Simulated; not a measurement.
# Li3Au: single points about a listed cell

How do energy, forces, pressure and gap of Li3Au change under further strains and shifts, swapped elements, distortions that keep the symmetry? Each case is one self-consistent run.

Program: an electronic-structure code. Level of theory: DFT PBEsol, scalar-relativistic, plane waves, PAW. These are calculated values, not measurements.

## Step 1: The system as given

It takes space group I4/mmm (No. 139, tetragonal). The conventional cell has a = 4.052 Å, b = 4.052 Å, c = 7.602 Å, α = 90.00°, β = 90.00°, γ = 90.00°. Around Li (site symmetry -4m2) lie 8 Li at 2.78 to 2.87 Å and 4 Au at 2.78 Å. Around Li (site symmetry 4/mmm) lie 8 Li at 2.78 Å and 4 Au at 2.87 Å. Around Au (site symmetry 4/mmm) lie 12 Li at 2.78 to 2.87 Å.

Structure file:

```cif
data_structure
_symmetry_space_group_name_H-M 'P 1'
_symmetry_Int_Tables_number 1
_cell_length_a 4.7600
_cell_length_b 4.7600
_cell_length_c 4.7600
_cell_angle_alpha 129.618
_cell_angle_beta 129.618
_cell_angle_gamma 74.018
_cell_volume 62.41
loop_
_atom_site_label
_atom_site_type_symbol
_atom_site_fract_x
_atom_site_fract_y
_atom_site_fract_z
_atom_site_occupancy
Li1 Li 0.75000 0.25000 0.50000 1
Li2 Li 0.25000 0.75000 0.50000 1
Li3 Li 0.50000 0.50000 0.00000 1
Au1 Au 0.00000 0.00000 0.00000 1
```

The structure comes from the Materials Project (structure only).

## Step 2: Substitution of an element, cell strained: Li → Cs, first probe

Against the listed cell: Cs takes all sites of Li, and lengths are scaled by 1.402 as a first guess of the size; strain xx, yy, zz, yz, xz, xy = -0.5, -0.5, -2.0, +0.0, +0.0, +0.0 %.

Input file input.yaml:

```yaml
crystal:
  lattice:
    - [-2.825675813, 2.825675813, 5.2213343659]
    - [2.825675813, -2.825675813, 5.2213343659]
    - [2.825675813, 2.825675813, -5.2213343659]
  atoms:
    - { symbol: Cs, position: [0.75, 0.25, 0.5] }
    - { symbol: Cs, position: [0.25, 0.75, 0.5] }
    - { symbol: Cs, position: [0.5, 0.5, 0.0] }
    - { symbol: Au, position: [0.0, 0.0, 0.0] }
basis:
  ecutwfc: 420
kpoints:
  mp_grid: { grid: [4, 4, 4] }
hamiltonian:
  xc: pbesol
scf:
  occupations: { method: gaussian, width: 0.1 }
output:
  forces: true
  stress: true
  eigenvalues: true
```

Command:

```console
$ dft run input.yaml --threads 1 --pin off --max-ram 1331MiB --backend cpu --events-out ev --progress --plain --runs-dir out
```

What it wrote, shortened:

```text
[...]
SCF converged after 7 iterations
Free energy (F): -29764.063271 eV
[...]
E sigma→0 (E₀):  -29764.058940 eV
Entropy (-TS):   -0.008663 eV (-2.166 meV/atom)
Fermi energy:    8.693092 eV
[...]
--- Forces (eV/Å), atoms counted from 1 ---
  atom   1  Cs     0.00000000     0.00000000     0.00000000
  atom   2  Cs    -0.00000000     0.00000000    -0.00000000
  atom   3  Cs     0.00000000     0.00000000    -0.00000000
  atom   4  Au     0.00000000     0.00000000    -0.00000000
[...]
--- Stress (GPa, compression-positive) ---
        1.276878      -0.000000      -0.000000
       -0.000000       1.276878      -0.000000
       -0.000000      -0.000000       1.362820
  P = ⅓ Tr σ = 1.3055 GPa (13.055 kbar)
--- Band table (eV; the first three rows and the last of 13) ---
  k-point 0: bands = ["-96.6727", "-48.0585", "-48.0585", "-48.0501", "-15.3772", "-14.9272", "-14.8532", "-2.8137", "-2.3399", "-2.3399", "-2.2153", "-2.2153", "-1.7584", "-1.3012", "-1.2526", "-1.2526", "4.5301", "4.7580", "4.7867", "4.8792", "4.9032", "4.9032", "8.4347", "8.4908", [...]
[...]
```

It took 2.4 s on 1 thread of an x86-64 CPU, shared host; peak memory 0.48 GiB.

## Step 3: Substitution of an element, cell strained: Li → Cs

input.yaml: that of step 2 with these lines changed.

```diff
@@ -13,3 +13,3 @@
 kpoints:
-  mp_grid: { grid: [4, 4, 4] }
+  mp_grid: { grid: [10, 10, 10] }
 hamiltonian:
```

Command:

```console
$ dft run input.yaml --threads 1 --pin off --max-ram 1331MiB --backend cpu --events-out ev --progress --plain --runs-dir out
```

What it wrote, shortened:

```text
Warning: RAYON_NUM_THREADS=1 ignored (pool sized by the plan → 1); use --threads N
[...]
Pseudopotentials: kind: paw
Pseudopotential: Cs, paw, valence charge 9, recommended cutoff 420 eV (normal), Cs.paw
Pseudopotential: Au, paw, valence charge 19, recommended cutoff 420 eV (normal), Au.paw
Functional definition: PBEsol
[...]
Crystal: 4 atoms, lattice volume = 166.758 Å³
Basis set: ecut = 420 eV, 3249 PW (Γ), exchange–correlation on 90×90×90 points (8 copies of the dense FFT grid, shifted against one another)
Bands: 28, of which v1, the nominal top of the filled ones, is band 23 counted from 1 (22 counted from 0)
Symmetry: 16 space group operations
Space group: I4/mmm (ITA 139), of the structure as read, at distance tolerance 5.5e-5 Å
k-points: 102 of 1000
[...]
SCF iter   1: F=—  HF=-29764.068617 eV  |F-HF|=—  |Δ(HF+E_count)|=         —  Δρ=4.52e-3  dr2=1.04e-1  ethr=1.77e-3  ⟨swp⟩=7.3  Hψ=13322  notcnv=0
[...]
SCF iter   8: F=-29764.042446 eV  HF=-29764.042446 eV  |F-HF|=7.91e-9  |Δ(HF+E_count)|=   2.03e-8  Δρ=2.31e-6  dr2=2.13e-8  ethr=2.17e-10  ⟨swp⟩=6.6  Hψ=12468  notcnv=0
[...]
SCF converged after 8 iterations
Free energy (F): -29764.042446 eV
[...]
E sigma→0 (E₀):  -29764.032980 eV
Entropy (-TS):   -0.018932 eV (-4.733 meV/atom)
Fermi energy:    8.703526 eV
[...]
--- Forces (eV/Å), atoms counted from 1 ---
  atom   1  Cs     0.00000000    -0.00000000     0.00000000
  atom   2  Cs    -0.00000000     0.00000000    -0.00000000
  atom   3  Cs     0.00000000     0.00000000     0.00000000
  atom   4  Au     0.00000000     0.00000000    -0.00000000
[...]
--- Stress (GPa, compression-positive) ---
        1.278217      -0.000000      -0.000000
       -0.000000       1.278217       0.000000
       -0.000000       0.000000       1.194951
  P = ⅓ Tr σ = 1.2505 GPa (12.505 kbar)
--- Band table (eV; the first three rows and the last of 102) ---
[... band rows left out ...]
[...]
```

Run time: 14 s. Hardware: 1 thread of an x86-64 CPU, shared host; peak memory 0.69 GiB.

## Step 4: A distortion that keeps the symmetry

Against the listed cell: strain xx, yy, zz, yz, xz, xy = +2.2, +2.2, -6.8, +0.0, +0.0, +0.0 %.

Input file input.yaml:

```yaml
crystal:
  lattice:
    - [-2.0701996731, 2.0701996731, 3.5418008789]
    - [2.0701996731, -2.0701996731, 3.5418008789]
    - [2.0701996731, 2.0701996731, -3.5418008789]
  atoms:
    - { symbol: Li, position: [0.75, 0.25, 0.5] }
    - { symbol: Li, position: [0.25, 0.75, 0.5] }
    - { symbol: Li, position: [0.5, 0.5, 0.0] }
    - { symbol: Au, position: [0.0, 0.0, 0.0] }
basis:
  ecutwfc: 420
kpoints:
  mp_grid: { grid: [14, 14, 14] }
hamiltonian:
  xc: pbesol
scf:
  occupations: { method: gaussian, width: 0.1 }
output:
  forces: true
  stress: true
  eigenvalues: true
```

Command:

```console
$ dft run input.yaml --threads 1 --pin off --max-ram 1331MiB --backend cpu --events-out ev --progress --plain --runs-dir out
```

What it wrote, shortened:

```text
Warning: RAYON_NUM_THREADS=1 ignored (pool sized by the plan → 1); use --threads N
[...]
[... 1 set-up line as earlier in the session ...]
Pseudopotential: Li, paw, valence charge 3, recommended cutoff 420 eV (normal), Li.paw
[... 2 set-up lines as earlier in the session ...]
[...]
Crystal: 4 atoms, lattice volume = 60.717 Å³
Basis set: ecut = 420 eV, 1191 PW (Γ), exchange–correlation on 64×64×64 points (8 copies of the dense FFT grid, shifted against one another)
Bands: 18, of which v1, the nominal top of the filled ones, is band 14 counted from 1 (13 counted from 0)
[... 1 set-up line as earlier in the session ...]
Space group: I4/mmm (ITA 139), of the structure as read, at distance tolerance 3.9e-5 Å
k-points: 244 of 2744
[...]
SCF iter   1: F=—  HF=-13617.568763 eV  |F-HF|=—  |Δ(HF+E_count)|=         —  Δρ=3.31e-3  dr2=5.71e-3  ethr=1.77e-3  ⟨swp⟩=3.5  Hψ=17774  notcnv=0
[...]
SCF converged after 6 iterations
Free energy (F): -13617.565762 eV
[...]
E sigma→0 (E₀):  -13617.562209 eV
Entropy (-TS):   -0.007107 eV (-1.777 meV/atom)
Fermi energy:    7.234449 eV
[...]
--- Forces (eV/Å), atoms counted from 1 ---
  atom   1  Li     0.00000000    -0.00000000     0.00000000
  atom   2  Li    -0.00000000     0.00000000     0.00000000
  atom   3  Li     0.00000000     0.00000000     0.00000000
  atom   4  Au     0.00000000     0.00000000     0.00000000
[...]
--- Stress (GPa, compression-positive) ---
       -0.350992       0.000000       0.000000
        0.000000      -0.350992      -0.000000
        0.000000       0.000000      -0.475446
  P = ⅓ Tr σ = -0.3925 GPa (-3.925 kbar)
--- Band table (eV; the first three rows and the last of 244) ---
  k-point 0: bands = ["-98.5010", "-49.8720", "-49.8636", "-49.8636", "-38.3782", "-37.9532", "-37.9317", "1.1721", "2.6364", "2.7929", "2.7929", "2.9830", "3.1773", "10.8567", "11.2480", "11.2480", "11.9491", "12.8545"]
[...]
```

Run time: 5.7 s. Hardware: 1 thread of an x86-64 CPU, shared host; peak memory 0.55 GiB.

## Step 5: A distortion that keeps the symmetry

What differs from the listed cell: strain xx, yy, zz, yz, xz, xy = -2.0, -2.0, -5.0, +0.0, +0.0, +0.0 %.

input.yaml: that of step 4 with these lines changed.

```diff
@@ -2,5 +2,5 @@
   lattice:
-    - [-2.0701996731, 2.0701996731, 3.5418008789]
-    - [2.0701996731, -2.0701996731, 3.5418008789]
-    - [2.0701996731, 2.0701996731, -3.5418008789]
+    - [-1.9853891364, 1.9853891364, 3.610752325]
+    - [1.9853891364, -1.9853891364, 3.610752325]
+    - [1.9853891364, 1.9853891364, -3.610752325]
   atoms:
@@ -22 +22,2 @@
   eigenvalues: true
+  populations: true
```

Command:

```console
$ dft run input.yaml --threads 1 --pin off --max-ram 1331MiB --backend cpu --events-out ev --progress --plain --runs-dir out
```

What it wrote, shortened:

```text
Warning: RAYON_NUM_THREADS=1 ignored (pool sized by the plan → 1); use --threads N
[...]
[... 4 set-up lines as earlier in the session ...]
[...]
Crystal: 4 atoms, lattice volume = 56.931 Å³
Basis set: ecut = 420 eV, 1113 PW (Γ), exchange–correlation on 64×64×64 points (8 copies of the dense FFT grid, shifted against one another)
Bands: 18, of which v1, the nominal top of the filled ones, is band 14 counted from 1 (13 counted from 0)
[... 1 set-up line as earlier in the session ...]
Space group: I4/mmm (ITA 139), of the structure as read, at distance tolerance 3.8e-5 Å
k-points: 244 of 2744
[...]
SCF iter   1: F=—  HF=-13617.547332 eV  |F-HF|=—  |Δ(HF+E_count)|=         —  Δρ=3.50e-3  dr2=6.09e-3  ethr=1.77e-3  ⟨swp⟩=3.6  Hψ=17824  notcnv=0
[...]
E sigma→0 (E₀):  -13617.541146 eV
Entropy (-TS):   -0.005851 eV (-1.463 meV/atom)
Fermi energy:    7.890737 eV
[...]
--- Forces (eV/Å), atoms counted from 1 ---
  atom   1  Li     0.00000000     0.00000000    -0.00000000
  atom   2  Li    -0.00000000     0.00000000     0.00000000
  atom   3  Li     0.00000000     0.00000000    -0.00000000
  atom   4  Au    -0.00000000     0.00000000     0.00000000
[...]
--- Stress (GPa, compression-positive) ---
        2.296800      -0.000000      -0.000000
       -0.000000       2.296800      -0.000000
       -0.000000       0.000000       2.078013
  P = ⅓ Tr σ = 2.2239 GPa (22.239 kbar)
--- Band table (eV; the first three rows and the last of 244) ---
  k-point 0: bands = ["-97.9554", "-49.3281", "-49.3175", "-49.3175", "-37.5330", "-37.2096", "-37.1776", "1.6274", "3.0882", "3.3441", "3.3441", "3.4584", "3.7531", "10.7821", "12.1201", "12.1201", "12.9971", "13.7219"]
[...]
--- Löwdin populations: 4 sites ---
  site symbol       q [e]
     0     Li      2.7972
     1     Li      2.7972
     2     Li      2.7278
     3     Au     19.2430
  spilling = 0.015525 (of n_electrons = 28.000000)
```

Wall time 7.1 s (1 thread of an x86-64 CPU, shared host); peak memory 0.53 GiB.

By site:

```tsv
atom	Löwdin electrons
Li1	2.80
Li2	2.80
Li3	2.73
Au4	19.24
```

The Löwdin counts miss 0.43 of the 28 electrons, which the atomic orbitals do not span, so they are no charges.

## Step 6: Summary of results

| step | case | energy (meV/atom) | pressure (GPa) | largest force (eV/Å) | gap on the mesh (eV) |
| --- | --- | --- | --- | --- | --- |
| 3 | substitution of an element, cell strained: Li → Cs | n/a | 1.3 | 0.00 | 0.00 |
| 4 | a distortion that keeps the symmetry | +0.0 | -0.4 | 0.00 | 0.00 |
| 5 | a distortion that keeps the symmetry | +5.3 | 2.2 | 0.00 | 0.00 |

Energies are counted from step 4, with the smearing taken to zero. Other atoms or functionals have another zero of energy (n/a). A gap of 0.00 means none on the mesh at this level.

What this shows: The distorted cells of the listed formula and level show no gap on the mesh. The runs treat Au without spin-orbit coupling.
